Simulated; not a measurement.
# C6H17NO3Zr: single points with varied inputs, part 2 of 2

Gaussian basis; the settings change from run to run.

## Step 5: PBE-QIDH/x2c-TZVPPall

in.yaml

```yaml
crystal:
  periodic: [false, false, false]
  atoms:
    - {symbol: C, position_ang: [-0.905386, 1.235147, -4.054262]}
    - {symbol: O, position_ang: [-0.773420, 0.709576, -2.777470]}
    - {symbol: Zr, position_ang: [-0.600850, -0.425357, -1.233396]}
    - {symbol: O, position_ang: [-2.207271, -1.480544, -0.943267]}
    - {symbol: N, position_ang: [-0.291243, 0.886990, 0.307277]}
    - {symbol: C, position_ang: [-0.003988, 0.662301, 1.716357]}
    - {symbol: C, position_ang: [0.021771, -0.842592, 1.963570]}
    - {symbol: C, position_ang: [-1.091427, 1.299964, 2.580411]}
    - {symbol: C, position_ang: [1.355620, 1.259421, 2.078148]}
    - {symbol: O, position_ang: [0.903893, -1.625869, -1.385663]}
    - {symbol: C, position_ang: [1.953678, -2.527025, -1.369696]}
    - {symbol: H, position_ang: [-1.875327, 0.968348, -4.489391]}
    - {symbol: H, position_ang: [-0.116835, 0.861112, -4.717324]}
    - {symbol: H, position_ang: [-0.834759, 2.328241, -4.025054]}
    - {symbol: H, position_ang: [-3.042212, -1.804387, -0.622822]}
    - {symbol: H, position_ang: [-0.324466, 1.880274, 0.103795]}
    - {symbol: H, position_ang: [0.220930, -1.063725, 3.014178]}
    - {symbol: H, position_ang: [-0.940806, -1.295416, 1.704466]}
    - {symbol: H, position_ang: [0.804728, -1.321002, 1.367301]}
    - {symbol: H, position_ang: [-1.136575, 2.378600, 2.404461]}
    - {symbol: H, position_ang: [-0.900772, 1.140818, 3.645704]}
    - {symbol: H, position_ang: [-2.067293, 0.876259, 2.333074]}
    - {symbol: H, position_ang: [1.362123, 2.337329, 1.892365]}
    - {symbol: H, position_ang: [1.595400, 1.098652, 3.133275]}
    - {symbol: H, position_ang: [2.140756, 0.806907, 1.468421]}
    - {symbol: H, position_ang: [1.588852, -3.555290, -1.479576]}
    - {symbol: H, position_ang: [2.510892, -2.463944, -0.426279]}
    - {symbol: H, position_ang: [2.653976, -2.324778, -2.188600]}
basis:
  gaussian: {orbitals: x2c-TZVPPall}
hamiltonian: {xc: {name: PBE-QIDH}}
```

The run is started by

```bash
> dft run in.yaml --threads 10 --pin off --events-out ev --progress --plain --max-ram 110592MiB --backend cuda --devices 0, --max-vram 75GiB
```

Output (excerpt; [...] marks lines left out):

```text
Functional definition: PBE-QIDH
  name "PBE-QIDH"
  cite "Brémond, Sancho-García, Pérez-Jiménez & Adamo, J. Chem. Phys. 141, 031101 (2014) doi:10.1063/1.4890314"
  cite "Perdew, Burke & Ernzerhof, Phys. Rev. Lett. 77, 3865 (1996) doi:10.1103/PhysRevLett.77.3865"
[...]
3812 factors; integrals over basis functions are off by at most 1.1e-3 eV
[...]
mean field -112006.40831537 eV, -4116.1595849193 hartree, gradient 2.3e-6 eV, S^2 0.000000; 0 other end points of the search recorded, 0 dependent functions left out
24 core orbitals not correlated: weight in the atoms' cores, before any rotation towards them, 1.000 or more for the frozen orbitals, at most 0.000 for the correlated occupied ones
reference -112006.40834186 eV, -4116.1595858931 hartree; 38, 38 occupied and 565, 565 virtual orbitals, 3812 factors
second order -72.10000442 eV of doubles, -0.00000000 eV of singles
Total energy: -112030.44167667 eV, -4117.0427946569 hartree
Relativity: scalar
```

It took 5.5 s on 1 × H100 with 10 threads of AMD EPYC 7R13, shared host; peak host memory 4 GiB.

## Step 6: wB97M-V/STO-3G

Edit in.yaml of step 5 so:

```diff
@@ -32,3 +32,4 @@
 basis:
-  gaussian: {orbitals: x2c-TZVPPall}
-hamiltonian: {xc: {name: PBE-QIDH}}
+  gaussian: {orbitals: STO-3G}
+hamiltonian: {xc: {name: wB97M-V}}
+output: {forces: true}
```

The run is started by

```bash
> dft run in.yaml --threads 10 --pin off --events-out ev --progress --plain --max-ram 110592MiB --backend cpu
```

Output (excerpt; [...] marks lines left out):

```text
Functional definition: wB97M-V
  name "wB97M-V"
  cite "Mardirossian & Head-Gordon, J. Chem. Phys. 144, 214110 (2016) doi:10.1063/1.4952647"
  cite "Becke, J. Chem. Phys. 107, 8554 (1997) doi:10.1063/1.475007"
  cite "Vydrov & Van Voorhis, J. Chem. Phys. 133, 244103 (2010) doi:10.1063/1.3521275"
  # Of w^i u^j: cxij and so on, Table III.
[...]
  gx(w, u) = 1 - cx + cx01*u + cx10*w
  gss(w, u) = css00 + css04*u^4 + css10*w + css20*w^2 + css43*w^4*u^3
  gos(w, u) = cos00 + cos10*w + (cos20 + cos21*u)*w^2 + (cos60 + cos61*u)*w^6
[...]
      + integral(e_c_pw_mod_opposite_spin*gos(b97_w_opposite, b97_u_opposite)) + vv10(b, c)
1297 factors; integrals over basis functions are off by at most 5.7e-5 eV
436 factors; integrals over basis functions are off by at most 2.3e-6 eV
[...]
Atom 18 at     0.804728    -1.321002     1.367301 Å, force     0.100756    -0.028063    -0.150297 eV/Å
Atom 19 at    -1.136575     2.378600     2.404461 Å, force     0.007796     0.151887    -0.038484 eV/Å
Atom 20 at    -0.900772     1.140818     3.645704 Å, force     0.024941    -0.052469     0.137459 eV/Å
Atom 21 at    -2.067293     0.876259     2.333074 Å, force    -0.165673    -0.088328    -0.029736 eV/Å
Atom 22 at     1.362123     2.337329     1.892365 Å, force    -0.019055     0.152149    -0.033003 eV/Å
Atom 23 at     1.595400     1.098652     3.133275 Å, force     0.028684    -0.053084     0.135601 eV/Å
Atom 24 at     2.140756     0.806907     1.468421 Å, force     0.137518    -0.095251    -0.094835 eV/Å
Atom 25 at     1.588852    -3.555290    -1.479576 Å, force    -0.025271    -0.625082    -0.056204 eV/Å
Atom 26 at     2.510892    -2.463944    -0.426279 Å, force     0.383334    -0.085604     0.432684 eV/Å
Atom 27 at     2.653976    -2.324778    -2.188600 Å, force     0.484583    -0.028777    -0.406542 eV/Å
Dipole moment:    -0.101669    -0.062856    -0.094367 e Å
```

Wall time 4.8 s (10 threads of AMD EPYC 7R13, shared host).

Largest force 5.499 eV/Å, dipole 0.73 D.

## Step 7: B3LYP5/def2-SVPD

Options: unrestricted orbitals, the search for lower states set to off.

Edit in.yaml of step 6 so:

```diff
@@ -32,4 +32,5 @@
 basis:
-  gaussian: {orbitals: STO-3G}
-hamiltonian: {xc: {name: wB97M-V}}
-output: {forces: true}
+  gaussian: {orbitals: def2-SVPD}
+magnetization: {spin_polarized: true, initial_magnetization: 0}
+hamiltonian: {xc: {name: B3LYP5}}
+scf: {lower_state_search: off}
```

The run is started by

```bash
> dft run in.yaml --threads 10 --pin off --events-out ev --progress --plain --max-ram 110592MiB --backend cuda --devices 0, --max-vram 75GiB
```

Output (excerpt; [...] marks lines left out):

```text
Functional definition: B3LYP5
  name "B3LYP5"
  cite "Stephens, Devlin, Chabalowski & Frisch, J. Phys. Chem. 98, 11623 (1994) doi:10.1021/j100096a001"
  cite "Becke, Phys. Rev. A 38, 3098 (1988) doi:10.1103/PhysRevA.38.3098"
  cite "Lee, Yang & Parr, Phys. Rev. B 37, 785 (1988) doi:10.1103/PhysRevB.37.785"
  cite "Vosko, Wilk & Nusair, Can. J. Phys. 58, 1200 (1980) doi:10.1139/p80-159"
[...]
3164 factors; their error is unknown
[...]
mean field -15398.66013222 eV, -565.8903222724 hartree, gradient 3.3e-6 eV, S^2 0.000000; 0 other end points of the search recorded, 0 dependent functions left out
reference -15398.66057280 eV, -565.8903384633 hartree; 48, 48 occupied and 331, 331 virtual orbitals, 3164 factors
Total energy: -15398.66057280 eV, -565.8903384633 hartree
Checks for a lower state left out: stability, starts, cluster_reference, orbital_swaps, neighbouring_geometries, increment
```

It took 2.5 s on 1 × H100 with 10 threads of AMD EPYC 7R13, shared host.

⟨S²⟩ 0.000.

## Step 8: CCSD/def2-SVP

Edit in.yaml of step 7 so:

```diff
@@ -32,5 +32,4 @@
 basis:
-  gaussian: {orbitals: def2-SVPD}
-magnetization: {spin_polarized: true, initial_magnetization: 0}
-hamiltonian: {xc: {name: B3LYP5}}
-scf: {lower_state_search: off}
+  gaussian: {orbitals: def2-SVP}
+hamiltonian: {xc: {name: HF}}
+correlation: {method: ccsd}
```

Launched as before.

Output (excerpt; [...] marks lines left out):

```text
Functional definition: HF
  name "HF"
  cite "Fock, Z. Phys. 61, 126 (1930) doi:10.1007/BF01340294"
  parent pbe
[...]
2612 factors; integrals over basis functions are off by at most 1.5e-3 eV
[...]
mean field -15306.53323947 eV, -562.5047214095 hartree, gradient 2.1e-6 eV, S^2 0.000000; 0 other end points of the search recorded, 0 dependent functions left out
10 core orbitals not correlated: weight in the atoms' cores, before any rotation towards them, 1.000 or more for the frozen orbitals, at most 0.000 for the correlated occupied ones
reference -15306.53323947 eV, -562.5047214095 hartree; 38, 38 occupied and 208, 208 virtual orbitals, 2612 factors
second order -50.41577521 eV of doubles, -0.00000000 eV of singles
cycle   1  -51.27174957 eV  change   -8.6e-1 eV  update   1.9e-1
[...]
cycle   9  -52.98870881 eV  change   -7.8e-5 eV  update   6.5e-5
Total energy: -15359.52194828 eV, -564.4520205413 hartree
```

It took 2.7 s on 1 × H100 with 10 threads of AMD EPYC 7R13, shared host.

T1 0.015.

## Step 9: wPBEh/def2-TZVPP

Options: density fitting with def2-universal-jkfit, the search for lower states set to full.

Edit in.yaml of step 8 so:

```diff
@@ -32,4 +32,4 @@
 basis:
-  gaussian: {orbitals: def2-SVP}
-hamiltonian: {xc: {name: HF}}
-correlation: {method: ccsd}
+  gaussian: {orbitals: def2-TZVPP, fitting: {mean_field: def2-universal-jkfit}}
+hamiltonian: {xc: {name: wPBEh}}
+scf: {lower_state_search: full}
```

Launched as before.

Output (excerpt; [...] marks lines left out):

```text
Functional definition: wPBEh
  name "wPBEh"
  cite "Heyd, Scuseria & Ernzerhof, J. Chem. Phys. 118, 8207 (2003) doi:10.1063/1.1564060"
  cite "Krukau, Vydrov, Izmaylov & Scuseria, J. Chem. Phys. 125, 224106 (2006) doi:10.1063/1.2404663"
  cite "Heyd & Scuseria, J. Chem. Phys. 120, 7274 (2004) doi:10.1063/1.1668634"
  cite "Ernzerhof & Perdew, J. Chem. Phys. 109, 3313 (1998) doi:10.1063/1.476928"
  cite "Perdew, Burke & Ernzerhof, Phys. Rev. Lett. 77, 3865 (1996) doi:10.1103/PhysRevLett.77.3865"
  parent pbe
[...]
1319 factors; integrals over basis functions are off by at most 9.5e-1 eV
1319 factors; integrals over basis functions are off by at most 1.8e-7 eV
[...]
mean field -15407.75553826 eV, -566.2245722792 hartree, gradient 1.5e-5 eV, S^2 0.000000; 3 other end points of the search recorded, 0 dependent functions left out
reference -15407.75562955 eV, -566.2245756342 hartree; 48, 48 occupied and 556, 556 virtual orbitals, 1319 factors
Total energy: -15407.75562955 eV, -566.2245756342 hartree
```

It took 4.7 s on 1 × H100 with 10 threads of AMD EPYC 7R13, shared host.

## Step 10: The runs in one table

```csv
level,charge,multiplicity,geometry,functions,energy (eV),time
BLYP/def2-mTZVPP,0,1,shaken,328,-15414.690,1.6 s
B3LYP5/def2-SVPD,0,1,shaken,379,-15376.495,2.4 s
r2SCAN0/def2-SVPD,0,1,scaled,379,-15396.032,6 s
PBE-QIDH/x2c-TZVPPall,0,1,relaxed,627,-112030.442,5.5 s
wB97M-V/STO-3G,0,1,relaxed,94,-109330.397,4.8 s
B3LYP5/def2-SVPD,0,1,relaxed,379,-15398.661,2.5 s
CCSD/def2-SVP,0,1,relaxed,256,-15359.522,2.7 s
wPBEh/def2-TZVPP,0,1,relaxed,604,-15407.756,4.7 s
```

## Step 11: Results

This closing draws on all 2 parts.

```
                                         quantity                    value
                                             runs                        8
                                         quickest  BLYP/def2-mTZVPP, 1.6 s
                                          slowest   r2SCAN0/def2-SVPD, 6 s
spread of total energies, same state and geometry               96670.9 eV
```

In words: r2SCAN0/def2-SVPD took 4 times as long as BLYP/def2-mTZVPP. The jobs differ in tasks and options as well as level. The totals spread over 96671 eV; they can't be compared across methods or bases. Some of these runs are scalar-relativistic and others not, which shifts the totals of all-electron atoms past neon by eV; core potentials, where a basis has them, take the core out of the total altogether. At the PBE0-D4/def2-TZVP geometry and in the same state, runs without warnings or point charges leave forces up to 5.50 eV/Å (wB97M-V/STO-3G), against 38.3 eV/Å where the atoms were moved.
